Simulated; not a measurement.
# NbCo2: energy against volume

This session on NbCo2 sets out to follow the energy without spin against volume.

Method: DFT PBE, scalar-relativistic, plane waves, PAW.

1 further run of the same task is left out (it didn't finish).

## 1. The starting structure

It takes space group Fd-3m (No. 227, cubic). The conventional cell has a = 6.774 Å, b = 6.774 Å, c = 6.774 Å, α = 90.00°, β = 90.00°, γ = 90.00°. Around Nb (site symmetry -43m) lie 12 Co at 2.81 Å and 4 Nb at 2.93 Å. Co (site symmetry -3m) has 6 Co at 2.39 Å as nearest neighbours.

Coordinates:

```cif
data_structure
_symmetry_space_group_name_H-M 'Fd-3m:1'
_symmetry_Int_Tables_number 227
_cell_length_a 6.7740
_cell_length_b 6.7740
_cell_length_c 6.7740
_cell_angle_alpha 90.000
_cell_angle_beta 90.000
_cell_angle_gamma 90.000
_cell_volume 310.84
loop_
_atom_site_label
_atom_site_type_symbol
_atom_site_symmetry_multiplicity
_atom_site_Wyckoff_symbol
_atom_site_fract_x
_atom_site_fract_y
_atom_site_fract_z
_atom_site_occupancy
Nb1 Nb 8 a 0.50000 0.00000 0.50000 1
Co1 Co 16 d 0.12500 0.62500 0.12500 1
```

The structure comes from the Crystallography Open Database; it is used as listed.

## 2. The base run, which the others are set against

input.yaml

```yaml
crystal:
  lattice:
    - [0.0, 3.387, 3.387]
    - [3.387, 0.0, 3.387]
    - [3.387, 3.387, 0.0]
  atoms:
    - { symbol: Nb, position: [0.5, 0.5, 0.5] }
    - { symbol: Nb, position: [0.75, 0.75, 0.75] }
    - { symbol: Co, position: [0.125, 0.125, 0.125], spin: 0.45 }
    - { symbol: Co, position: [0.625, 0.125, 0.125], spin: 0.45 }
    - { symbol: Co, position: [0.125, 0.125, 0.625], spin: 0.45 }
    - { symbol: Co, position: [0.125, 0.625, 0.125], spin: 0.45 }
basis:
  ecutwfc: 420
kpoints:
  mp_grid: { grid: [10, 10, 10] }
hamiltonian:
  xc: pbe
scf:
  occupations: { method: gaussian, width: 0.1 }
output:
  forces: true
  stress: true
  eigenvalues: true
  populations: true
  write_density: true
  write_potential: true
  elf: true
  volumetric_format: npy
magnetization:
  spin_polarized: true
```

It was run beforehand and gave: -4935.0215 eV/atom at zero smearing, pressure -4.31 GPa, largest force 0.000 eV/Å, no gap on the mesh, site moments Co +0.29 (×4) μB, in 13 SCF cycles and 30 s.

## 3. V/V0 = 0.8, start: no spin polarisation

input.yaml

```yaml
crystal:
  lattice:
    - [0.0, 3.1442122759, 3.1442122759]
    - [3.1442122759, 0.0, 3.1442122759]
    - [3.1442122759, 3.1442122759, 0.0]
  atoms:
    - { symbol: Nb, position: [0.5, 0.5, 0.5] }
    - { symbol: Nb, position: [0.75, 0.75, 0.75] }
    - { symbol: Co, position: [0.125, 0.125, 0.125] }
    - { symbol: Co, position: [0.625, 0.125, 0.125] }
    - { symbol: Co, position: [0.125, 0.125, 0.625] }
    - { symbol: Co, position: [0.125, 0.625, 0.125] }
basis:
  ecutwfc: 420
kpoints:
  mp_grid: { grid: [10, 10, 10] }
hamiltonian:
  xc: pbe
scf:
  occupations: { method: gaussian, width: 0.1 }
  lower_state_search: "off"
output:
  forces: true
  stress: true
  eigenvalues: true
  write_density: true
  write_potential: true
  elf: true
  volumetric_format: npy
```

Started as:

```sh
$ dft run input.yaml --threads 1 --pin off --max-ram 2560MiB --backend cpu --events-out ev --progress --plain --runs-dir out
```

The program printed (excerpt; [...] marks lines left out):

```text
Warning: RAYON_NUM_THREADS=1 ignored (pool sized by the plan → 1); use --threads N
[...]
Pseudopotentials: kind: paw
Pseudopotential: Nb, paw, valence charge 13, recommended cutoff 420 eV (normal), Nb.paw
Pseudopotential: Co, paw, valence charge 17, recommended cutoff 420 eV (normal), Co.paw
Functional definition: PBE
[...]
Crystal: 6 atoms, lattice volume = 62.168 Å³
Basis set: ecut = 420 eV, 1243 PW (Γ), exchange–correlation on 60×60×60 points (8 copies of the dense FFT grid, shifted against one another)
Bands: 57, of which v1, the nominal top of the filled ones, is band 47 counted from 1 (46 counted from 0)
Symmetry: 48 space group operations
Space group: Fd-3m (ITA 227), of the structure as read, at distance tolerance 4.0e-5 Å
k-points: 47 of 1000
[...]
SCF iter   1: F=—  HF=-29607.489922 eV  |F-HF|=—  |Δ(HF+E_count)|=         —  Δρ=8.33e-3  dr2=1.71e-2  ethr=1.77e-3  ⟨swp⟩=5.7  Hψ=9176  notcnv=0
[...]
SCF iter   7: F=-29607.479888 eV  HF=-29607.479888 eV  |F-HF|=1.72e-8  |Δ(HF+E_count)|=   3.53e-8  Δρ=1.24e-5  dr2=5.37e-8  ethr=1.06e-10  ⟨swp⟩=11.9  Hψ=18057  notcnv=0
[...]
SCF converged after 7 iterations
Free energy (F): -29607.479888 eV
[...]
E sigma→0 (E₀):  -29607.465726 eV
Entropy (-TS):   -0.028325 eV (-4.721 meV/atom)
Fermi energy:    24.546104 eV
[...]
--- Forces (eV/Å), atoms counted from 1 ---
  atom   1  Nb    -0.00000000    -0.00000000    -0.00000000
  atom   2  Nb    -0.00000000     0.00000000    -0.00000000
  atom   3  Co     0.00000000    -0.00000000     0.00000000
  atom   4  Co     0.00000000    -0.00000000     0.00000000
  atom   5  Co     0.00000000    -0.00000000     0.00000000
  atom   6  Co     0.00000000    -0.00000000     0.00000000
[...]
--- Stress (GPa, compression-positive) ---
       74.104350       0.000000       0.000000
        0.000000      74.104350      -0.000000
        0.000000      -0.000000      74.104350
  P = ⅓ Tr σ = 74.1044 GPa (741.044 kbar)
--- Band table (eV; the first three rows and the last of 47) ---
[...]
```

It took 6.1 s on 1 thread of INTEL XEON PLATINUM 8581C at 2.30GHz (Emerald Rapids), shared host; peak memory 0.49 GiB.

The maps below are laid out on this run's own conventional cell (a, b, c = 6.288, 6.288, 6.288 Å).

Density in a lattice plane of the grid's cell (edges 6.29 and 6.29 Å, at 0.125 of the third edge), which holds Co.

Values in e/Å³, 12 rows by 12 columns:
```
 0.99  0.39  0.36  0.35  0.32  0.49  0.83  0.51  0.37  0.98 17.45 17.43
 0.98  0.37  0.51  0.83  0.50  0.32  0.35  0.36  0.39  0.99 17.52 17.45
 0.41  0.35  0.83  1.67  0.83  0.35  0.41  0.98  0.99  0.55  0.99  0.98
 0.35  0.32  0.49  0.83  0.51  0.36  0.98 17.50 17.47  0.99  0.39  0.37
 0.83  0.49  0.32  0.35  0.37  0.39  0.99 17.62 17.50  0.98  0.36  0.51
 1.68  0.83  0.35  0.41  0.98  0.99  0.52  0.99  0.98  0.41  0.35  0.83
 0.83  0.51  0.37  0.98 17.45 17.43  0.99  0.39  0.36  0.35  0.32  0.49
 0.35  0.36  0.39  0.99 17.52 17.45  0.98  0.37  0.51  0.83  0.50  0.32
 0.41  0.98  0.99  0.55  0.99  0.98  0.41  0.35  0.83  1.67  0.83  0.35
 0.98 17.50 17.47  0.99  0.39  0.37  0.35  0.32  0.49  0.83  0.51  0.36
 0.99 17.62 17.50  0.98  0.36  0.51  0.83  0.49  0.32  0.35  0.37  0.39
 0.52  0.99  0.98  0.41  0.35  0.83  1.68  0.83  0.35  0.41  0.98  0.99
```
Columns run along the first of these edges and rows up along the second, over one cell in 12 and 12 even steps from the bottom left corner. Atoms in the plane (fractional): Co at (0.12, 0.12), Co at (0.62, 0.62), Co at (0.38, 0.38), Co at (0.88, 0.88).

ELF in the same plane.

Ten even steps from '0' (0.17) to '9' (0.98):
```
011111210013321011014641
002210000000100010048983
001000100000001220048984
011012331001211111014641
121024542012100000000000
210013321011014541011111
000000100010048983002210
100000001220048984001000
331001211111014541011012
542012100000000000121024
321011014641011111210013
100010048983002210000000
001220048984001000100000
211111014641011012331001
100000000000121024542012
014541011111210013321011
048983002210000000100010
048984001000100000001220
014541011012331001211111
000000121024542012100000
```
Columns run along the first of these edges and rows up along the second, over one cell in 24 and 20 even steps from the bottom left corner. Atoms in the plane (fractional): Co at (0.12, 0.12), Co at (0.62, 0.62), Co at (0.38, 0.38), Co at (0.88, 0.88).

Both are smooth fields of the valence electrons: close to the nuclei they are not physical.

This run gives -4934.5776 eV/atom at zero smearing, pressure 74.10 GPa and no gap on the mesh.

## 4. V/V0 = 0.86, start: no spin polarisation

Changes to input.yaml since step 3:

```diff
@@ -2,5 +2,5 @@
   lattice:
-    - [0.0, 3.1442122759, 3.1442122759]
-    - [3.1442122759, 0.0, 3.1442122759]
-    - [3.1442122759, 3.1442122759, 0.0]
+    - [0.0, 3.2209304494, 3.2209304494]
+    - [3.2209304494, 0.0, 3.2209304494]
+    - [3.2209304494, 3.2209304494, 0.0]
   atoms:
```

Started as:

```sh
$ dft run input.yaml --threads 1 --pin off --max-ram 2560MiB --backend cpu --events-out ev --progress --plain --runs-dir out
```

The program printed (excerpt; [...] marks lines left out):

```text
Warning: RAYON_NUM_THREADS=1 ignored (pool sized by the plan → 1); use --threads N
[...]
[... 4 set-up lines as earlier in the session ...]
[...]
Crystal: 6 atoms, lattice volume = 66.830 Å³
Basis set: ecut = 420 eV, 1291 PW (Γ), exchange–correlation on 64×64×64 points (8 copies of the dense FFT grid, shifted against one another)
Bands: 57, of which v1, the nominal top of the filled ones, is band 47 counted from 1 (46 counted from 0)
[... 1 set-up line as earlier in the session ...]
Space group: Fd-3m (ITA 227), of the structure as read, at distance tolerance 4.1e-5 Å
k-points: 47 of 1000
[...]
SCF iter   1: F=—  HF=-29609.127528 eV  |F-HF|=—  |Δ(HF+E_count)|=         —  Δρ=5.08e-3  dr2=9.94e-3  ethr=1.77e-3  ⟨swp⟩=5.7  Hψ=8834  notcnv=0
[...]
SCF iter   7: F=-29609.123349 eV  HF=-29609.123349 eV  |F-HF|=1.89e-8  |Δ(HF+E_count)|=   8.81e-9  Δρ=9.40e-6  dr2=3.93e-8  ethr=7.04e-11  ⟨swp⟩=7.1  Hψ=15609  notcnv=0
[...]
SCF converged after 7 iterations
Free energy (F): -29609.123349 eV
[...]
E sigma→0 (E₀):  -29609.105886 eV
Entropy (-TS):   -0.034927 eV (-5.821 meV/atom)
Fermi energy:    22.592391 eV
[...]
--- Forces (eV/Å), atoms counted from 1 ---
  atom   1  Nb     0.00000000    -0.00000000     0.00000000
  atom   2  Nb    -0.00000000     0.00000000     0.00000000
  atom   3  Co     0.00000000    -0.00000000    -0.00000000
  atom   4  Co     0.00000000    -0.00000000     0.00000000
  atom   5  Co     0.00000000     0.00000000    -0.00000000
  atom   6  Co     0.00000000    -0.00000000    -0.00000000
[...]
--- Stress (GPa, compression-positive) ---
       40.737877       0.000000      -0.000000
        0.000000      40.737877       0.000000
       -0.000000       0.000000      40.737877
  P = ⅓ Tr σ = 40.7379 GPa (407.379 kbar)
--- Band table (eV; the first three rows and the last of 47) ---
[...]
```

Run time: 7.2 s. Hardware: 1 thread of INTEL XEON PLATINUM 8581C at 2.30GHz (Emerald Rapids), shared host; peak memory 0.49 GiB.

Axes a, b and c in the maps are those of this run's conventional cell (a, b, c = 6.442, 6.442, 6.442 Å).

Density in a lattice plane of the grid's cell (edges 6.44 and 6.44 Å, at 0.125 of the third edge), which holds Co.

Ten even steps from '0' (0.29 e/Å³) to '9' (41.62 e/Å³):
```
000000000000000000001210
000000000000000000015951
000000000000000000015951
000000000000000000001210
000000000000000000000000
000000000000001210000000
000000000000015951000000
000000000000015951000000
000000000000001210000000
000000000000000000000000
000000001210000000000000
000000015951000000000000
000000015951000000000000
000000001210000000000000
000000000000000000000000
001210000000000000000000
015951000000000000000000
015951000000000000000000
001210000000000000000000
000000000000000000000000
```
Columns run along the first of these edges and rows up along the second, over one cell in 24 and 20 even steps from the bottom left corner. Atoms in the plane (fractional): Co at (0.12, 0.12), Co at (0.62, 0.62), Co at (0.37, 0.37), Co at (0.87, 0.87).

ELF in the same plane.

Ten even steps from '0' (0.18) to '9' (0.98):
```
011111220002320011014531
002210000000000010038983
001000000000001220038983
011002320002211111003531
121013431012100000000000
220002320011014530011111
000000000010038983002210
000000001220038983001000
320002211111003541011002
431012100000000000121013
320011014531011111220002
000010038983002210000000
001220038983001000000000
211111003531011002320002
100000000000121013431012
014530011111220002320011
038983002210000000000010
038983001000000000001220
003541011002320002211111
000000121013431012100000
```
Columns run along the first of these edges and rows up along the second, over one cell in 24 and 20 even steps from the bottom left corner. Atoms in the plane (fractional): Co at (0.12, 0.12), Co at (0.62, 0.62), Co at (0.37, 0.37), Co at (0.87, 0.87).

Both are smooth fields of the valence electrons: close to the nuclei they are not physical.

Result: -4934.8510 eV/atom at zero smearing, pressure 40.74 GPa and no gap on the mesh.

## 5. V/V0 = 0.92, start: no spin polarisation

Changes to input.yaml since step 4:

```diff
@@ -2,5 +2,5 @@
   lattice:
-    - [0.0, 3.2209304494, 3.2209304494]
-    - [3.2209304494, 0.0, 3.2209304494]
-    - [3.2209304494, 3.2209304494, 0.0]
+    - [0.0, 3.2941583544, 3.2941583544]
+    - [3.2941583544, 0.0, 3.2941583544]
+    - [3.2941583544, 3.2941583544, 0.0]
   atoms:
@@ -25,5 +25 @@
   eigenvalues: true
-  write_density: true
-  write_potential: true
-  elf: true
-  volumetric_format: npy
```

Started as:

```sh
$ dft run input.yaml --threads 1 --pin off --max-ram 2560MiB --backend cpu --events-out ev --progress --plain --runs-dir out
```

The program printed (excerpt; [...] marks lines left out):

```text
Warning: RAYON_NUM_THREADS=1 ignored (pool sized by the plan → 1); use --threads N
[...]
[... 4 set-up lines as earlier in the session ...]
[...]
Crystal: 6 atoms, lattice volume = 71.493 Å³
Basis set: ecut = 420 eV, 1411 PW (Γ), exchange–correlation on 64×64×64 points (8 copies of the dense FFT grid, shifted against one another)
Bands: 57, of which v1, the nominal top of the filled ones, is band 47 counted from 1 (46 counted from 0)
[... 1 set-up line as earlier in the session ...]
Space group: Fd-3m (ITA 227), of the structure as read, at distance tolerance 4.2e-5 Å
k-points: 47 of 1000
[...]
SCF iter   1: F=—  HF=-29609.942900 eV  |F-HF|=—  |Δ(HF+E_count)|=         —  Δρ=4.54e-3  dr2=1.39e-2  ethr=1.77e-3  ⟨swp⟩=5.6  Hψ=8453  notcnv=0
[...]
SCF iter   6: F=-29609.943148 eV  HF=-29609.943148 eV  |F-HF|=4.03e-8  |Δ(HF+E_count)|=   2.29e-7  Δρ=1.33e-5  dr2=3.37e-8  ethr=1.06e-10  ⟨swp⟩=7.1  Hψ=11208  notcnv=0
[...]
SCF converged after 6 iterations
Free energy (F): -29609.943148 eV
[...]
E sigma→0 (E₀):  -29609.922312 eV
Entropy (-TS):   -0.041671 eV (-6.945 meV/atom)
Fermi energy:    20.887907 eV
[...]
--- Forces (eV/Å), atoms counted from 1 ---
  atom   1  Nb    -0.00000000     0.00000000    -0.00000000
  atom   2  Nb    -0.00000000    -0.00000000     0.00000000
  atom   3  Co     0.00000000    -0.00000000    -0.00000000
  atom   4  Co     0.00000000     0.00000000    -0.00000000
  atom   5  Co     0.00000000    -0.00000000    -0.00000000
  atom   6  Co     0.00000000    -0.00000000    -0.00000000
[...]
--- Stress (GPa, compression-positive) ---
       16.933299       0.000000       0.000000
        0.000000      16.933299       0.000000
       -0.000000       0.000000      16.933299
  P = ⅓ Tr σ = 16.9333 GPa (169.333 kbar)
--- Band table (eV; the first three rows and the last of 47) ---
[...]
```

It took 4.9 s on 1 thread of INTEL XEON PLATINUM 8581C at 2.30GHz (Emerald Rapids), shared host; peak memory 0.5 GiB.

Result: -4934.9871 eV/atom at zero smearing, pressure 16.93 GPa and no gap on the mesh.

## 6. V/V0 = 0.96, start: no spin polarisation

Changes to input.yaml since step 5:

```diff
@@ -2,5 +2,5 @@
   lattice:
-    - [0.0, 3.2941583544, 3.2941583544]
-    - [3.2941583544, 0.0, 3.2941583544]
-    - [3.2941583544, 3.2941583544, 0.0]
+    - [0.0, 3.3412241183, 3.3412241183]
+    - [3.3412241183, 0.0, 3.3412241183]
+    - [3.3412241183, 3.3412241183, 0.0]
   atoms:
@@ -25 +25,5 @@
   eigenvalues: true
+  write_density: true
+  write_potential: true
+  elf: true
+  volumetric_format: npy
```

Started as:

```sh
$ dft run input.yaml --threads 1 --pin off --max-ram 2560MiB --backend cpu --events-out ev --progress --plain --runs-dir out
```

The program printed (excerpt; [...] marks lines left out):

```text
[...]
SCF converged after 6 iterations
Free energy (F): -29610.151065 eV
[...]
E sigma→0 (E₀):  -29610.128007 eV
Entropy (-TS):   -0.046114 eV (-7.686 meV/atom)
Fermi energy:    19.867136 eV
[...]
--- Forces (eV/Å), atoms counted from 1 ---
  atom   1  Nb     0.00000000     0.00000000     0.00000000
  atom   2  Nb     0.00000000     0.00000000     0.00000000
  atom   3  Co     0.00000000    -0.00000000    -0.00000000
  atom   4  Co     0.00000000    -0.00000000     0.00000000
  atom   5  Co     0.00000000    -0.00000000     0.00000000
  atom   6  Co     0.00000000     0.00000000     0.00000000
[...]
--- Stress (GPa, compression-positive) ---
        4.947099       0.000000       0.000000
        0.000000       4.947099       0.000000
       -0.000000       0.000000       4.947099
  P = ⅓ Tr σ = 4.9471 GPa (49.471 kbar)
--- Band table (eV; the first three rows and the last of 47) ---
[...]
```

Run time: 6.8 s. Hardware: 1 thread of INTEL XEON PLATINUM 8581C at 2.30GHz (Emerald Rapids), shared host; peak memory 0.5 GiB.

The maps below are laid out on this run's own conventional cell (a, b, c = 6.682, 6.682, 6.682 Å).

Density in a lattice plane of the grid's cell (edges 6.68 and 6.68 Å, at 0.125 of the third edge), which holds Co.

Ten even steps from ' ' (0.24 e/Å³) to '@' (37.64 e/Å³):
```
                                        ......  
                                      ..++@@++..
                                      ..++@@++..
                                        ......  
                                                
                            ......              
                          ..++@@++..            
                          ..++@@++..            
                            ......              
                                                
                ......                          
              ..++@@++..                        
              ..++@@++..                        
                ......                          
                                                
    ......                                      
  ..++@@++..                                    
  ..++@@++..                                    
    ......                                      
                                                
```
Columns run along the first of these edges and rows up along the second, over one cell in 24 and 20 even steps from the bottom left corner. Atoms in the plane (fractional): Co at (0.12, 0.12), Co at (0.62, 0.62), Co at (0.38, 0.38), Co at (0.88, 0.88).

ELF in the same plane.

Ten even steps from ' ' (0.17) to '@' (0.96):
```
  ..........::::..    ::--::    ....    --++--  
    ::::..                    ....    --%%@@%%--
    ....                    ..::::    --%%@@%%--
  ....    ::::::    ..::::..........    --++--  
..::..  ..--==--..  ..::..          ..          
::::..    ::::::    ....    --++--    ..........
                  ....    --%%@@%%--    ::::..  
                ..::::    --%%@@%%--    ....    
--::    ..::::..........    --++--    ....    ::
==--..  ..::..          ..          ..::..  ..--
--::    ....    --++--    ..........::::..    ::
      ....    --%%@@%%--    ::::..              
    ..::::    --%%@@%%--    ....                
::..........    --++--    ....    ::::::    ..::
..          ..          ..::..  ..--==--..  ..::
    --++--    ..........::::..    ::::::    ....
  --%%@@%%--    ::::..                    ....  
  --%%@@%%--    ....                    ..::::  
    --++--    ....    ::--::    ..::::..........
..          ..::..  ..--==--..  ..::..          
```
Columns run along the first of these edges and rows up along the second, over one cell in 24 and 20 even steps from the bottom left corner. Atoms in the plane (fractional): Co at (0.12, 0.12), Co at (0.62, 0.62), Co at (0.38, 0.38), Co at (0.88, 0.88).

Both are smooth fields of the valence electrons: close to the nuclei they are not physical.

Result: -4935.0213 eV/atom at zero smearing, pressure 4.95 GPa and no gap on the mesh.

(Part 1 of 2 ends here.)
